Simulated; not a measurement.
**C9H12O: one molecule under many settings**

How do the results and run time of C9H12O respond when the settings are drawn wide?

Program: an electronic-structure code, Gaussian basis. Level of theory: the settings change from run to run. These are calculated values, not measurements.

## (1) The geometry

The structure was relaxed beforehand with PBE0-D4 in a triple-zeta def2 set.

SMILES `CC(C)c1cccc(O)c1`, 22 atoms, charge 0, spin multiplicity 1.

Atoms are counted from 1 here; the program's logs count them from 0.

Bond lengths: C1–C2 1.526 Å, C1–H11 1.093 Å, C1–H12 1.092 Å, C1–H13 1.093 Å, C2–C3 1.526 Å, C2–C4 1.510 Å, C2–H14 1.096 Å, C3–H15 1.092 Å, C3–H16 1.093 Å, C3–H17 1.093 Å, C4–C5 1.392 Å, C4–C10 1.389 Å, C5–C6 1.386 Å, C5–H18 1.084 Å, C6–C7 1.385 Å, C6–H19 1.084 Å, C7–C8 1.387 Å, C7–H20 1.083 Å and more. Angles: C2–C1–H11 111.0°, C2–C1–H12 111.3°, C2–C1–H13 110.6°, H11–C1–H12 107.7°, H11–C1–H13 107.7°, H12–C1–H13 108.3°, C1–C2–C3 111.1°, C1–C2–C4 111.5°, C1–C2–H14 107.7°, C3–C2–C4 111.5°, C3–C2–H14 107.7°, C4–C2–H14 107.0°, C2–C3–H15 111.2°, C2–C3–H16 111.0°, C2–C3–H17 110.7°, H15–C3–H16 107.7°, H15–C3–H17 108.3°, H16–C3–H17 107.7° and more.

## (2) LC-wPBE/def2-TZVP

This run has atoms shaken by 0.15 Å, density fitting with cc-pVTZ-jkfit, a point charge of 2.00 e beside it, the search for lower states set to light.

in.yaml reads:

```yaml
crystal:
  periodic: [false, false, false]
  atoms:
    - {symbol: C, position_ang: [0.188237, -1.441882, -2.446293]}
    - {symbol: C, position_ang: [0.265163, -1.466765, -0.672280]}
    - {symbol: C, position_ang: [-1.080920, -1.944142, -0.531156]}
    - {symbol: C, position_ang: [0.315117, 0.142546, 0.427807]}
    - {symbol: C, position_ang: [-1.147418, 0.799924, -0.274157]}
    - {symbol: C, position_ang: [-0.952169, 2.048410, 0.644803]}
    - {symbol: C, position_ang: [-0.160374, 2.459246, 1.599733]}
    - {symbol: C, position_ang: [1.121122, 1.608388, 1.699648]}
    - {symbol: O, position_ang: [1.865659, 1.939516, 2.588669]}
    - {symbol: C, position_ang: [1.171087, 0.275085, 0.946450]}
    - {symbol: H, position_ang: [-0.900791, -0.627219, -2.205701]}
    - {symbol: H, position_ang: [1.281330, -0.171852, -2.229814]}
    - {symbol: H, position_ang: [0.280488, -2.000843, -2.552255]}
    - {symbol: H, position_ang: [0.887448, -1.963085, -0.322487]}
    - {symbol: H, position_ang: [-1.087977, -2.479146, 0.900551]}
    - {symbol: H, position_ang: [-2.002967, -1.712629, -0.589323]}
    - {symbol: H, position_ang: [-0.615992, -2.924277, -0.607584]}
    - {symbol: H, position_ang: [-1.875758, 0.376198, -1.077608]}
    - {symbol: H, position_ang: [-2.028722, 2.987038, 0.559283]}
    - {symbol: H, position_ang: [-0.234188, 3.492915, 1.547289]}
    - {symbol: H, position_ang: [2.522984, 1.286912, 2.706214]}
    - {symbol: H, position_ang: [1.791606, -0.287593, 1.201357]}
basis:
  gaussian: {orbitals: def2-TZVP, fitting: {mean_field: cc-pVTZ-jkfit}, point_charges: [{charge: 2.00, position_ang: [6.203, 0.296, 0.556]}]}
hamiltonian: {xc: {name: LC-wPBE}}
scf: {lower_state_search: light}
output: {forces: true}
```

Started as:

```console
dft run in.yaml --threads 4 --pin off --events-out ev --progress --plain --max-ram 46080MiB --backend cuda --devices 0, --max-vram 37GiB
```

Output, cut to the lines that bear on the results:

```text
Functional definition: LC-wPBE
  name "LC-wPBE"
  cite "Vydrov & Scuseria, J. Chem. Phys. 125, 234109 (2006) doi:10.1063/1.2409292"
  cite "Heyd & Scuseria, J. Chem. Phys. 120, 7274 (2004) doi:10.1063/1.1668634"
  cite "Ernzerhof & Perdew, J. Chem. Phys. 109, 3313 (1998) doi:10.1063/1.476928"
  cite "Perdew, Burke & Ernzerhof, Phys. Rev. Lett. 77, 3865 (1996) doi:10.1103/PhysRevLett.77.3865"
  parent pbe
[...]
1150 factors; integrals over basis functions are off by at most 6.4e-1 eV
1150 factors; integrals over basis functions are off by at most 1.9e-6 eV
[...]
mean field -11529.33065928 eV, -423.6950868675 hartree, gradient 8.2e-5 eV, S^2 0.000000; 0 other end points of the search recorded, 0 dependent functions left out
[...]
reference -11529.33065929 eV, -423.6950868679 hartree; 37, 37 occupied and 345, 345 virtual orbitals, 1150 factors
Total energy: -11529.33065929 eV, -423.6950868679 hartree
Atom 0 at     0.188237    -1.441882    -2.446293 Å, force   -16.328248   108.791916    27.666121 eV/Å
Atom 1 at     0.265163    -1.466765    -0.672280 Å, force   -10.774512    13.040111    -6.674140 eV/Å
Atom 2 at    -1.080920    -1.944142    -0.531156 Å, force     7.724019    -7.159835     8.237650 eV/Å
Atom 3 at     0.315117     0.142546     0.427807 Å, force   -44.916369   -11.482327   -34.625119 eV/Å
Atom 4 at    -1.147418     0.799924    -0.274157 Å, force     6.212312     3.711814     7.229475 eV/Å
[...]
Atom 6 at    -0.160374     2.459246     1.599733 Å, force     7.141396    -3.785493     0.135745 eV/Å
Atom 7 at     1.121122     1.608388     1.699648 Å, force    -9.226546     0.456251    -4.613629 eV/Å
Atom 8 at     1.865659     1.939516     2.588669 Å, force     5.222793     2.773828     5.422066 eV/Å
Atom 9 at     1.171087     0.275085     0.946450 Å, force    29.124818    18.991026    23.626623 eV/Å
Atom 10 at    -0.900791    -0.627219    -2.205701 Å, force     3.851535    -3.394687    -2.726982 eV/Å
Atom 11 at     1.281330    -0.171852    -2.229814 Å, force    -2.539813    -3.811683    -1.837889 eV/Å
Atom 12 at     0.280488    -2.000843    -2.552255 Å, force    16.545787   -99.981657   -21.215860 eV/Å
Atom 13 at     0.887448    -1.963085    -0.322487 Å, force    10.434741    -8.617197     5.619400 eV/Å
Atom 14 at    -1.087977    -2.479146     0.900551 Å, force    -0.376352     1.983165    -3.236986 eV/Å
Atom 15 at    -2.002967    -1.712629    -0.589323 Å, force    -6.177135     1.998430    -1.497919 eV/Å
Atom 16 at    -0.615992    -2.924277    -0.607584 Å, force    -2.484550    -1.669933    -1.608408 eV/Å
Atom 17 at    -1.875758     0.376198    -1.077608 Å, force     1.626986     1.229160     2.109146 eV/Å
Atom 18 at    -2.028722     2.987038     0.559283 Å, force     3.397910    -3.051008    -0.116298 eV/Å
Atom 19 at    -0.234188     3.492915     1.547289 Å, force     0.724660     2.011182     1.823018 eV/Å
Atom 20 at     2.522984     1.286912     2.706214 Å, force     1.383741    -1.102236     0.800513 eV/Å
Atom 21 at     1.791606    -0.287593     1.201357 Å, force    10.454077    -8.875089     3.749737 eV/Å
Dipole moment:    -0.096731    -0.219400     0.200634 e Å
```

It took 4.4 s on 1 × H100 (card shared with other runs) with 4 threads of AMD EPYC 7R13, shared host.

Largest force 113.436 eV/Å, dipole 1.50 D.

## (3) PBE-QIDH/def2-SVP

This run has atoms shaken by 0.15 Å.

in.yaml reads:

```yaml
crystal:
  periodic: [false, false, false]
  atoms:
    - {symbol: C, position_ang: [0.316128, -1.160838, -2.277735]}
    - {symbol: C, position_ang: [0.343011, -1.135329, -0.490528]}
    - {symbol: C, position_ang: [-1.004573, -1.832874, -0.532343]}
    - {symbol: C, position_ang: [0.088888, -0.050718, -0.196773]}
    - {symbol: C, position_ang: [-1.167430, 0.593242, -0.057452]}
    - {symbol: C, position_ang: [-1.108735, 2.331142, 0.579733]}
    - {symbol: C, position_ang: [0.092551, 2.479442, 1.506712]}
    - {symbol: C, position_ang: [0.746375, 1.609925, 1.658243]}
    - {symbol: O, position_ang: [1.697215, 1.840756, 2.427127]}
    - {symbol: C, position_ang: [0.938197, 0.317139, 0.663107]}
    - {symbol: H, position_ang: [-0.678744, -0.476448, -2.584748]}
    - {symbol: H, position_ang: [0.962058, -0.432388, -2.331845]}
    - {symbol: H, position_ang: [0.367665, -1.906794, -2.492618]}
    - {symbol: H, position_ang: [0.872244, -1.813753, -0.335529]}
    - {symbol: H, position_ang: [-1.314742, -2.334054, 0.951374]}
    - {symbol: H, position_ang: [-2.152248, -1.582430, -0.643248]}
    - {symbol: H, position_ang: [-0.545452, -3.212553, -0.790097]}
    - {symbol: H, position_ang: [-1.833809, 0.848530, -0.907155]}
    - {symbol: H, position_ang: [-1.867894, 2.818087, 0.301670]}
    - {symbol: H, position_ang: [-0.285553, 3.119580, 1.955695]}
    - {symbol: H, position_ang: [2.556568, 1.300024, 2.685292]}
    - {symbol: H, position_ang: [2.032838, -0.285237, 1.077103]}
basis:
  gaussian: {orbitals: def2-SVP}
hamiltonian: {xc: {name: PBE-QIDH}}
```

Started as:

```console
dft run in.yaml --threads 4 --pin off --events-out ev --progress --plain --max-ram 46080MiB --backend cpu
```

Output, cut to the lines that bear on the results:

```text
Functional definition: PBE-QIDH
  name "PBE-QIDH"
  cite "Brémond, Sancho-García, Pérez-Jiménez & Adamo, J. Chem. Phys. 141, 031101 (2014) doi:10.1063/1.4890314"
  cite "Perdew, Burke & Ernzerhof, Phys. Rev. Lett. 77, 3865 (1996) doi:10.1103/PhysRevLett.77.3865"
[...]
2057 factors; integrals over basis functions are off by at most 1.3e-3 eV
[...]
mean field -11504.99937092 eV, -422.8009285127 hartree, gradient 5.3e-6 eV, S^2 0.000000; 0 other end points of the search recorded, 0 dependent functions left out; unrestricted orbitals would lower it
10 core orbitals not correlated: weight in the atoms' cores, before any rotation towards them, 1.000 or more for the frozen orbitals, at most 0.000 for the correlated occupied ones
reference -11504.99938439 eV, -422.8009290076 hartree; 27, 27 occupied and 163, 163 virtual orbitals, 2057 factors
second order -45.87340229 eV of doubles, -0.00000000 eV of singles
Total energy: -11520.29051849 eV, -423.3628678210 hartree
```

Wall time 9.5 s (4 threads of AMD EPYC 7R13, shared host).

## (4) B97M-V/6-31++G**

Options: the search for lower states set to full.

in.yaml reads:

```yaml
crystal:
  periodic: [false, false, false]
  atoms:
    - {symbol: C, position_ang: [0.282502, -1.114457, -2.189841]}
    - {symbol: C, position_ang: [0.156892, -1.314734, -0.682690]}
    - {symbol: C, position_ang: [-1.021660, -2.223461, -0.346888]}
    - {symbol: C, position_ang: [0.063748, 0.004110, 0.045798]}
    - {symbol: C, position_ang: [-0.993217, 0.881273, -0.179931]}
    - {symbol: C, position_ang: [-1.057699, 2.086381, 0.501586]}
    - {symbol: C, position_ang: [-0.080875, 2.443847, 1.415423]}
    - {symbol: C, position_ang: [0.975345, 1.574040, 1.645185]}
    - {symbol: O, position_ang: [1.918730, 1.949066, 2.545818]}
    - {symbol: C, position_ang: [1.042595, 0.364591, 0.962966]}
    - {symbol: H, position_ang: [-0.611421, -0.635245, -2.597290]}
    - {symbol: H, position_ang: [1.139314, -0.483479, -2.435246]}
    - {symbol: H, position_ang: [0.406228, -2.074786, -2.697291]}
    - {symbol: H, position_ang: [1.070335, -1.810287, -0.334509]}
    - {symbol: H, position_ang: [-1.099820, -2.388680, 0.729723]}
    - {symbol: H, position_ang: [-1.963631, -1.784385, -0.685540]}
    - {symbol: H, position_ang: [-0.911545, -3.194587, -0.836637]}
    - {symbol: H, position_ang: [-1.770682, 0.624889, -0.890396]}
    - {symbol: H, position_ang: [-1.884967, 2.763208, 0.318972]}
    - {symbol: H, position_ang: [-0.121364, 3.382878, 1.953403]}
    - {symbol: H, position_ang: [2.586662, 1.260643, 2.607657]}
    - {symbol: H, position_ang: [1.874543, -0.310827, 1.149747]}
basis:
  gaussian: {orbitals: "6-31++G**"}
hamiltonian: {xc: {name: B97M-V}}
scf: {lower_state_search: full}
output: {forces: true}
```

The command is unchanged.

Output, cut to the lines that bear on the results:

```text
Functional definition: B97M-V
  name "B97M-V"
  cite "Mardirossian & Head-Gordon, J. Chem. Phys. 142, 074111 (2015) doi:10.1063/1.4907719"
  cite "Becke, J. Chem. Phys. 107, 8554 (1997) doi:10.1063/1.475007"
  cite "Vydrov & Van Voorhis, J. Chem. Phys. 133, 244103 (2010) doi:10.1063/1.3521275"
  # Of w^i u^j: cxij and so on, Table III.
[...]
  gx(w, u) = cx00 + cx01*u + cx02*u^2 + (cx10 + cx11*u)*w
  gss(w, u) = css00 + css02*u^2 + css10*w + (css32*w^3 + css42*w^4)*u^2
  gos(w, u) = cos00 + cos01*u + cos03*u^3 + cos10*w + cos32*w^3*u^2
[...]
      + integral(e_c_pw_mod_opposite_spin*gos(b97_w_opposite, b97_u_opposite)) + vv10(b, c)
2620 factors; their error is unknown
[...]
mean field -11576.90205817 eV, -425.4433035317 hartree, gradient 4.1e-5 eV, S^2 0.000000; 0 other end points of the search recorded, 0 dependent functions left out
[...]
Atom 12 at     0.406228    -2.074786    -2.697291 Å, force    -0.008430     0.057944     0.011061 eV/Å
Atom 13 at     1.070335    -1.810287    -0.334509 Å, force    -0.003948    -0.005055    -0.005739 eV/Å
Atom 14 at    -1.099820    -2.388680     0.729723 Å, force    -0.010129     0.000170    -0.060557 eV/Å
Atom 15 at    -1.963631    -1.784385    -0.685540 Å, force     0.031767    -0.024853     0.012662 eV/Å
Atom 16 at    -0.911545    -3.194587    -0.836637 Å, force    -0.021932     0.046334     0.030219 eV/Å
Atom 17 at    -1.770682     0.624889    -0.890396 Å, force     0.036805     0.004135     0.029399 eV/Å
Atom 18 at    -1.884967     2.763208     0.318972 Å, force     0.060166    -0.045644     0.015475 eV/Å
Atom 19 at    -0.121364     3.382878     1.953403 Å, force     0.004396    -0.064492    -0.035875 eV/Å
Atom 20 at     2.586662     1.260643     2.607657 Å, force    -0.002286    -0.000332    -0.001926 eV/Å
Atom 21 at     1.874543    -0.310827     1.149747 Å, force    -0.027261     0.024476    -0.004828 eV/Å
Dipole moment:     0.137199    -0.299966    -0.082859 e Å
```

Run time: 24 s. Hardware: 4 threads of AMD EPYC 7R13, shared host.

Largest force 0.343 eV/Å, dipole 1.63 D.

## (5) CAM-B3LYP/cc-pVTZ-DK

This run has atoms shaken by 0.08 Å, a point charge of -1.00 e beside it, D3(BJ) dispersion, the search for lower states set to light.

in.yaml reads:

```yaml
crystal:
  periodic: [false, false, false]
  atoms:
    - {symbol: C, position_ang: [0.384783, -0.970590, -2.141345]}
    - {symbol: C, position_ang: [0.135295, -1.394384, -0.624939]}
    - {symbol: C, position_ang: [-1.205838, -2.183823, -0.241175]}
    - {symbol: C, position_ang: [0.064265, 0.049126, -0.011025]}
    - {symbol: C, position_ang: [-1.132439, 0.888339, -0.305596]}
    - {symbol: C, position_ang: [-0.895342, 2.001473, 0.359364]}
    - {symbol: C, position_ang: [-0.070399, 2.484550, 1.204401]}
    - {symbol: C, position_ang: [0.967131, 1.473459, 1.682813]}
    - {symbol: O, position_ang: [1.720809, 2.039484, 2.468277]}
    - {symbol: C, position_ang: [1.049418, 0.365678, 0.979273]}
    - {symbol: H, position_ang: [-0.557090, -0.643087, -2.663804]}
    - {symbol: H, position_ang: [1.155837, -0.431629, -2.249169]}
    - {symbol: H, position_ang: [0.396609, -2.030628, -2.664017]}
    - {symbol: H, position_ang: [1.098623, -1.871434, -0.307139]}
    - {symbol: H, position_ang: [-1.012776, -2.548492, 0.772831]}
    - {symbol: H, position_ang: [-2.080577, -1.780102, -0.727322]}
    - {symbol: H, position_ang: [-1.018303, -3.022559, -0.897908]}
    - {symbol: H, position_ang: [-1.703463, 0.726260, -0.858834]}
    - {symbol: H, position_ang: [-1.944987, 2.714591, 0.348880]}
    - {symbol: H, position_ang: [-0.179496, 3.448363, 2.081053]}
    - {symbol: H, position_ang: [2.447123, 1.280783, 2.427769]}
    - {symbol: H, position_ang: [1.930462, -0.357540, 1.163991]}
basis:
  gaussian: {orbitals: cc-pVTZ-DK, point_charges: [{charge: -1.00, position_ang: [5.483, 0.907, -0.299]}]}
hamiltonian: {xc: {name: CAM-B3LYP}, dispersion: d3bj}
scf: {lower_state_search: light}
output: {forces: true}
```

Started as:

```console
dft run in.yaml --threads 4 --pin off --events-out ev --progress --plain --max-ram 46080MiB --backend cuda --devices 0, --max-vram 37GiB
```

Output, cut to the lines that bear on the results:

```text
Functional definition: CAM-B3LYP
  name "CAM-B3LYP"
  cite "Yanai, Tew & Handy, Chem. Phys. Lett. 393, 51 (2004) doi:10.1016/j.cplett.2004.06.011"
  cite "Iikura, Tsuneda, Yanai & Hirao, J. Chem. Phys. 115, 3540 (2001) doi:10.1063/1.1383587"
  cite "Becke, Phys. Rev. A 38, 3098 (1988) doi:10.1103/PhysRevA.38.3098"
  cite "Lee, Yang & Parr, Phys. Rev. B 37, 785 (1988) doi:10.1103/PhysRevB.37.785"
  cite "Vosko, Wilk & Nusair, Can. J. Phys. 58, 1200 (1980) doi:10.1139/p80-159"
[...]
  # Exact exchange under (alpha + beta erf(omega r))/r, Becke's under what is left of 1/r.
[...]
2372 factors; their error is unknown
629 factors; integrals over basis functions are off by at most 1.0e-5 eV
[...]
mean field -11570.98017281 eV, -425.2256782586 hartree, gradient 2.0e-5 eV, S^2 0.000000; 0 other end points of the search recorded, 0 dependent functions left out
[...]
Atom 12 at     0.396609    -2.030628    -2.664017 Å, force     1.043842     1.921721     0.446469 eV/Å
Atom 13 at     1.098623    -1.871434    -0.307139 Å, force    -1.248158     0.032636     0.038294 eV/Å
Atom 14 at    -1.012776    -2.548492     0.772831 Å, force    -1.337069     0.542537    -0.061542 eV/Å
Atom 15 at    -2.080577    -1.780102    -0.727322 Å, force    -0.472140     0.663158     1.202311 eV/Å
Atom 16 at    -1.018303    -3.022559    -0.897908 Å, force    -0.310576    -1.088515     0.102819 eV/Å
Atom 17 at    -1.703463     0.726260    -0.858834 Å, force   -15.438376    -4.425227   -14.635650 eV/Å
Atom 18 at    -1.944987     2.714591     0.348880 Å, force     2.619358    -1.232823    -0.482780 eV/Å
Atom 19 at    -0.179496     3.448363     2.081053 Å, force     0.097831    -2.847408    -3.424188 eV/Å
Atom 20 at     2.447123     1.280783     2.427769 Å, force    -0.486256     2.881568     1.364709 eV/Å
Atom 21 at     1.930462    -0.357540     1.163991 Å, force    -1.502762     1.063480    -0.431019 eV/Å
Dipole moment:     0.692665    -0.448726     0.073194 e Å
```

Run time: 11 s. Hardware: 1 × H100 (card shared with other runs) with 4 threads of AMD EPYC 7R13, shared host.

Largest force 25.740 eV/Å, dipole 3.98 D.

(Continued in part 2 of 2.)
